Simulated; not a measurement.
# AlGaN₂: a line through a two-coordinate scan, part 2 of 2

How does the energy of AlGaN₂ (P3m1, No. 156; 8 atoms in the cell) vary with amplitude of mode 5 (182 cm⁻¹), at amplitude of mode 4 (176 cm⁻¹) = −0.023 Å?

DFT LDA, scalar-relativistic, plane waves, PAW. The steps go on from the part before.

**8. The run at (−0.023 Å, −0.022 Å)**

Contents of input.yaml:

```yaml
crystal:
  lattice:
    - [-3.1190998339, 0.0, 0.0]
    - [0.0, 5.4024393862, 0.0]
    - [1.5595499169, -2.7012196931, -5.053052909]
  atoms:
    - { symbol: Al, position: [0.0001180466, -0.0011141317, 0.0008206774] }
    - { symbol: Al, position: [0.5004100354, 0.5016422137, 0.0002354866] }
    - { symbol: Ga, position: [0.2610964156, 0.9200333542, 0.5071885021] }
    - { symbol: Ga, position: [0.7417450862, 0.416141481, 0.4984945015] }
    - { symbol: "N", position: [0.4452757091, 0.1116935172, 0.8898471423] }
    - { symbol: "N", position: [0.9418147674, 0.6087302926, 0.8843338107] }
    - { symbol: "N", position: [0.181117291, 0.1849398658, 0.3728242341] }
    - { symbol: "N", position: [0.6920226387, 0.688200064, 0.3734556253] }
basis:
  ecutwfc: 520.0
kpoints:
  mp_grid: { grid: [8, 8, 8] }
hamiltonian:
  xc: lda
scf:
  occupations: { method: gaussian, width: 0.05 }
output:
  forces: true
  stress: true
  eigenvalues: true
  write_density: true
  write_potential: true
  elf: true
  volumetric_format: npy
```

Started as:

```console
$ dft run input.yaml --threads 2 --pin off --max-ram 4096MiB --backend cpu --events-out ev --progress --plain --runs-dir out
```

Output, shortened:

```text
[...]
SCF converged after 8 iterations
Free energy (F): -9943.865638 eV
[...]
E sigma→0 (E₀):  -9943.865638 eV
Fermi energy:    10.092457 eV
[...]
--- Forces (eV/Å), atoms counted from 1 ---
  atom   1  Al    -0.00276116     0.02637367     0.00664324
  atom   2  Al     0.00271320    -0.02756217    -0.00295525
  atom   3  Ga     0.18441466     0.01562738     0.19214968
  atom   4  Ga    -0.18856804    -0.00526869    -0.17962467
  atom   5  N      0.00250395    -0.00065711     0.01983473
  atom   6  N     -0.00089723     0.00153733    -0.02788134
  atom   7  N     -0.02540486     0.00867596    -0.00681044
  atom   8  N      0.02799843    -0.01872462    -0.00130254
[...]
--- Stress (GPa, compression-positive) ---
       -0.024217      -0.010041      -0.009133
       -0.010041      -0.023748      -0.011313
       -0.009133      -0.011315       0.003836
  P = ⅓ Tr σ = -0.0147 GPa (-0.147 kbar)
--- Band table (eV; the first three rows and the last of 260) ---
[...]
```

Wall time 20 s (2 threads of AMD EPYC 9R45 (Zen 5), shared host); peak memory 0.96 GiB.

Density in a lattice plane of the grid's cell (edges 3.12 and 5.40 Å, at 0.000 of the third edge), which holds Al.

Ten even steps from ' ' (0.06 e/Å³) to '@' (1.74 e/Å³):
```
                            
                            
......                  ....
----::..              ..::--
++++--::..          ..::--++
%%##++--....      ....--++##
@@##++--::..      ..::--++##
**++==--::..      ..::--==**
----::::..          ..::::--
........              ......
                            
                            
          ....::....        
        ..::------::..      
      ..::--++**++--::..    
    ....--++%%@@%%++--....  
    ..::--**%%@@%%**--::..  
    ..::--==**##**++--::..  
      ..::----------::..    
        ..............      
```
Columns run along the first of these edges and rows up along the second, over one cell in 14 and 20 even steps from the bottom left corner. Atoms in the plane (fractional): Al at (0.00, 1.00), Al at (0.50, 0.50).

ELF in the same plane.

Ten even steps from ' ' (0.02) to '@' (0.85):
```
        ::==========::      
............................
%%%%##++::..      ..::++##%%
@@@@%%##++::..  ..::++##%%@@
@@@@@@%%**==::..::==**%%@@@@
@@@@@@@@%%++::..::++%%@@@@@@
%%@@@@@@@@**::  ::**@@@@@@@@
@@@@@@@@%%==      ==%%@@@@@@
@@@@@@@@++..      ..++@@@@@@
##%%##**::          ::**####
======::              ::====
............::..::..........
    ..--++##%%%%%%##++--..  
  ..::++##@@@@@@@@@@##++::..
....==**%%@@@@@@@@@@%%##==..
..::++%%@@@@@@@@@@@@@@%%++::
  ::**@@@@@@@@%%@@@@@@@@**::
    ==%%@@@@@@@@@@@@@@%%==  
    ..**@@@@@@@@@@@@@@**..  
      ::**##%%%%%%##**::    
```
Columns run along the first of these edges and rows up along the second, over one cell in 14 and 20 even steps from the bottom left corner. Atoms in the plane (fractional): Al at (0.00, 1.00), Al at (0.50, 0.50).

Both are smooth fields of the valence electrons: close to the nuclei they are not physical.

The highest ELF values outside the cores: 0.90 on the N–Al line, 0.7 Å from N; 0.84 on the N–Ga line, 0.7 Å from N; 0.82 in the shell around N, 0.6 Å from N.

On the map this point reads 10 meV.

**9. The run at (−0.023 Å, 0.000 Å)**

Contents of input.yaml:

```yaml
crystal:
  lattice:
    - [-3.1190998339, 0.0, 0.0]
    - [0.0, 5.4024393862, 0.0]
    - [1.5595499169, -2.7012196931, -5.053052909]
  atoms:
    - { symbol: Al, position: [-2.82511e-05, 0.000264041, 0.000528082] }
    - { symbol: Al, position: [0.5005563331, 0.500264041, 0.000528082] }
    - { symbol: Ga, position: [0.2589229154, 0.9180874176, 0.5028415018] }
    - { symbol: Ga, position: [0.7439185864, 0.4180874176, 0.5028415018] }
    - { symbol: "N", position: [0.4438973762, 0.1102119049, 0.8870904765] }
    - { symbol: "N", position: [0.9431931003, 0.6102119049, 0.8870904765] }
    - { symbol: "N", position: [0.1812751388, 0.1865699649, 0.3731399297] }
    - { symbol: "N", position: [0.6918647909, 0.6865699649, 0.3731399297] }
basis:
  ecutwfc: 520.0
kpoints:
  mp_grid: { grid: [8, 8, 8] }
hamiltonian:
  xc: lda
scf:
  occupations: { method: gaussian, width: 0.05 }
output:
  forces: true
  stress: true
  eigenvalues: true
```

Started as:

```console
$ dft run input.yaml --threads 2 --pin off --max-ram 4096MiB --backend cpu --events-out ev --progress --plain --runs-dir out
```

Output, shortened:

```text
Warning: RAYON_NUM_THREADS=2 ignored (pool sized by the plan → 2); use --threads N
[...]
Pseudopotentials: kind: paw
Pseudopotential: Al, paw, valence charge 3, recommended cutoff 420 eV (normal), Al.paw
Pseudopotential: Ga, paw, valence charge 13, recommended cutoff 420 eV (normal), Ga.paw
Pseudopotential: N, paw, valence charge 5, recommended cutoff 420 eV (normal), N.paw
Functional definition: SPW92
[...]
Crystal: 8 atoms, lattice volume = 85.148 Å³
Basis set: ecut = 520 eV, 2245 PW (Γ)
Bands: 34, of which v1, the nominal top of the filled ones, is band 26 counted from 1 (25 counted from 0)
Symmetry: 2 space group operations
Space group: Cc (ITA 9), of the structure as read, at distance tolerance 4.4e-5 Å
k-points: 150 of 512 (time reversal used)
[...]
SCF iter   8: F=-9943.870408 eV  HF=-9943.870408 eV  |F-HF|=6.08e-10  |Δ(HF+E_count)|=   1.22e-7  Δρ=3.87e-6  dr2=7.42e-9  ethr=1.92e-10  ⟨swp⟩=4.8  Hψ=19396  notcnv=0
[...]
SCF converged after 8 iterations
Free energy (F): -9943.870408 eV
[...]
E sigma→0 (E₀):  -9943.870408 eV
Fermi energy:    10.092475 eV
[...]
--- Forces (eV/Å), atoms counted from 1 ---
  atom   1  Al    -0.00273766    -0.00035043     0.00217088
  atom   2  Al     0.00273766    -0.00035043     0.00217088
  atom   3  Ga     0.18660260     0.00455000     0.00123249
  atom   4  Ga    -0.18660260     0.00455000     0.00123249
  atom   5  N      0.00167194     0.00028953    -0.00130697
  atom   6  N     -0.00167194     0.00028953    -0.00130697
  atom   7  N     -0.02661310    -0.00448901    -0.00206929
  atom   8  N      0.02661310    -0.00448901    -0.00206929
[...]
--- Stress (GPa, compression-positive) ---
       -0.020107      -0.000000       0.000000
       -0.000000      -0.011331      -0.010126
        0.000000      -0.010128       0.003738
  P = ⅓ Tr σ = -0.0092 GPa (-0.092 kbar)
--- Band table (eV; the first three rows and the last of 150) ---
[...]
```

It took 8.9 s on 2 threads of AMD EPYC 9R45 (Zen 5), shared host; peak memory 0.7 GiB.

That is 4.8 meV from the zero.

**10. Changed: ecutwfc 250 eV, xc pbe, n_extra_bands 1**

Changes to input.yaml since step 9:

```diff
@@ -15,3 +15,3 @@
 basis:
-  ecutwfc: 520.0
+  ecutwfc: "250 eV"
 kpoints:
@@ -19,8 +19,9 @@
 hamiltonian:
-  xc: lda
+  xc: pbe
 scf:
   occupations: { method: gaussian, width: 0.05 }
+  n_extra_bands: 1
 output:
   forces: true
+  eigenvalues: true
   stress: true
-  eigenvalues: true
```

Started as:

```console
$ dft run input.yaml --threads 2 --pin off --max-ram 4096MiB --backend cpu --events-out ev --progress --plain --runs-dir out
```

Output, shortened:

```text
Warning: basis.ecutwfc = 250 eV is below the records' recommended 420 eV, and the density's cutoff is lower with it unless basis.ecutrho_ratio is high enough to keep the records' density cutoff: compare with a run at a higher cutoff
Warning: RAYON_NUM_THREADS=2 ignored (pool sized by the plan → 2); use --threads N
scf.n_extra_bands = 1 over 26 filled bands (N_el = 52.0): the run solves 27 bands
[...]
Pseudopotentials: kind: paw
Pseudopotential: Al, paw, valence charge 3, recommended cutoff 420 eV (normal), Al.paw
Pseudopotential: Ga, paw, valence charge 13, recommended cutoff 420 eV (normal), Ga.paw
Pseudopotential: N, paw, valence charge 5, recommended cutoff 420 eV (normal), N.paw
Functional definition: PBE
[...]
Crystal: 8 atoms, lattice volume = 85.148 Å³
Basis set: ecut = 250 eV, 759 PW (Γ), exchange–correlation on 36×60×64 points (8 copies of the dense FFT grid, shifted against one another)
Bands: 27, of which v1, the nominal top of the filled ones, is band 26 counted from 1 (25 counted from 0)
[...]
SCF iter   9: F=-10177.254911 eV  HF=-10177.254911 eV  |F-HF|=1.16e-9  |Δ(HF+E_count)|=   1.90e-8  Δρ=1.99e-6  dr2=3.98e-9  ethr=1.92e-10  ⟨swp⟩=4.7  Hψ=15591  notcnv=0
[...]
SCF converged after 9 iterations
Free energy (F): -10177.254911 eV
[...]
E sigma→0 (E₀):  -10177.254911 eV
Fermi energy:    10.392867 eV
[...]
--- Forces (eV/Å), atoms counted from 1 ---
  atom   1  Al    -0.01287071     0.00046038     0.05614701
  atom   2  Al     0.01287071     0.00046038     0.05614701
  atom   3  Ga     0.16677867     0.00517054    -0.10043647
  atom   4  Ga    -0.16677867     0.00517054    -0.10043647
  atom   5  N      0.01765083    -0.00000355    -0.54653265
  atom   6  N     -0.01765083    -0.00000355    -0.54653265
  atom   7  N      0.05509333    -0.00564507     0.59083832
  atom   8  N     -0.05509333    -0.00564507     0.59083832
[...]
--- Stress (GPa, compression-positive) ---
       19.109567      -0.000000      -0.000000
       -0.000000      18.723542      -0.011557
       -0.000000      -0.011624      16.917800
  P = ⅓ Tr σ = 18.2503 GPa (182.503 kbar)
--- Band table (eV; the first three rows and the last of 150) ---
[... band rows left out ...]
[...]
```

It took 3.4 s on 2 threads of AMD EPYC 9R45 (Zen 5), shared host; peak memory 0.42 GiB.

```csv
run,ending,energy change,pressure (GPa),gap (eV),force (eV/Å),cycles,time
step 9,converged,-,0.0,3.09,0.19,8,8.9 s
variant,converged,not comparable,18.3,2.81,0.59,9,3.4 s
```

After a change of functional the difference of the totals has no physical meaning; the pressure goes from 0.0 to 18.3 GPa, the gap on the mesh goes from 3.09 to 2.81 eV and the largest force goes from 0.19 to 0.59 eV/Å. The cutoff changed too. The cutoff is under what these potentials recommend, as the log warns, so basis error is mixed in. Cost: 9 SCF cycles against 8, 3.4 s against 8.9 s.

**11. What came out**

The summary covers parts 1 to 2.

| amplitude of mode 5 (182 cm⁻¹), largest displacement (Å) | step | energy (meV) | slope (meV per Å) | pressure (GPa) | band gap on the k-mesh (eV) | largest force on an atom (eV/Å) |
| --- | --- | --- | --- | --- | --- | --- |
| −0.110 | 3 | 124 | −2182 | −0.142 | 3.038 | 1.08 |
| −0.088 | 4 | 81 | −1742 | −0.095 | 3.056 | 0.85 |
| −0.066 | 5 | 48 | −1304 | −0.058 | 3.070 | 0.63 |
| −0.044 | 6 | 24 | −868 | −0.031 | 3.079 | 0.43 |
| −0.022 | 8 | 10 | −434 | −0.015 | 3.084 | 0.27 |
| 0.000 | 9 | 4.8 | 0 | −0.009 | 3.086 | 0.19 |
| 0.022 | – | 10 | 434 | −0.015 | 3.084 | 0.27 |
| 0.044 | – | 24 | 868 | −0.031 | 3.079 | 0.43 |
| 0.066 | – | 48 | 1304 | −0.058 | 3.070 | 0.63 |
| 0.088 | – | 81 | 1742 | −0.095 | 3.056 | 0.85 |
| 0.110 | – | 124 | 2182 | −0.142 | 3.038 | 1.08 |

Energies count from the relaxed high-symmetry cell. Rows without a step come from runs not printed here or follow by symmetry. Slopes come from the forces (and the stress, where the cell changes), not from differences of energies.

```csv
run,outcome
"step 7, run with xc_grid 1, preconditioner local_kerker (against step 6)",0.0 meV/atom
"step 10, run with ecutwfc 250 eV, xc pbe, n_extra_bands 1 (against step 9)",converged; the pressure goes from 0.0 to 18.3 GPa; the gap on the mesh goes from 3.09 to 2.81 eV
```

What this shows: The lowest point of the line is at 0.000 Å, 4.8 meV from the zero. A fit to energies and slopes at the lowest point and its two neighbours puts the minimum at 0.0000 Å, with a curvature of about 20000 meV per Å². The highest point computed, at −0.110 Å, lies 120 meV above the lowest. This is one cut through a surface in two coordinates; the map's lowest point lies off it. A rigid map gives upper bounds: relaxing the other coordinates can only lower a point.

The gaps are Kohn-Sham values of a semilocal functional, not quasiparticle or optical gaps. Such gaps usually fall short of the measured ones.
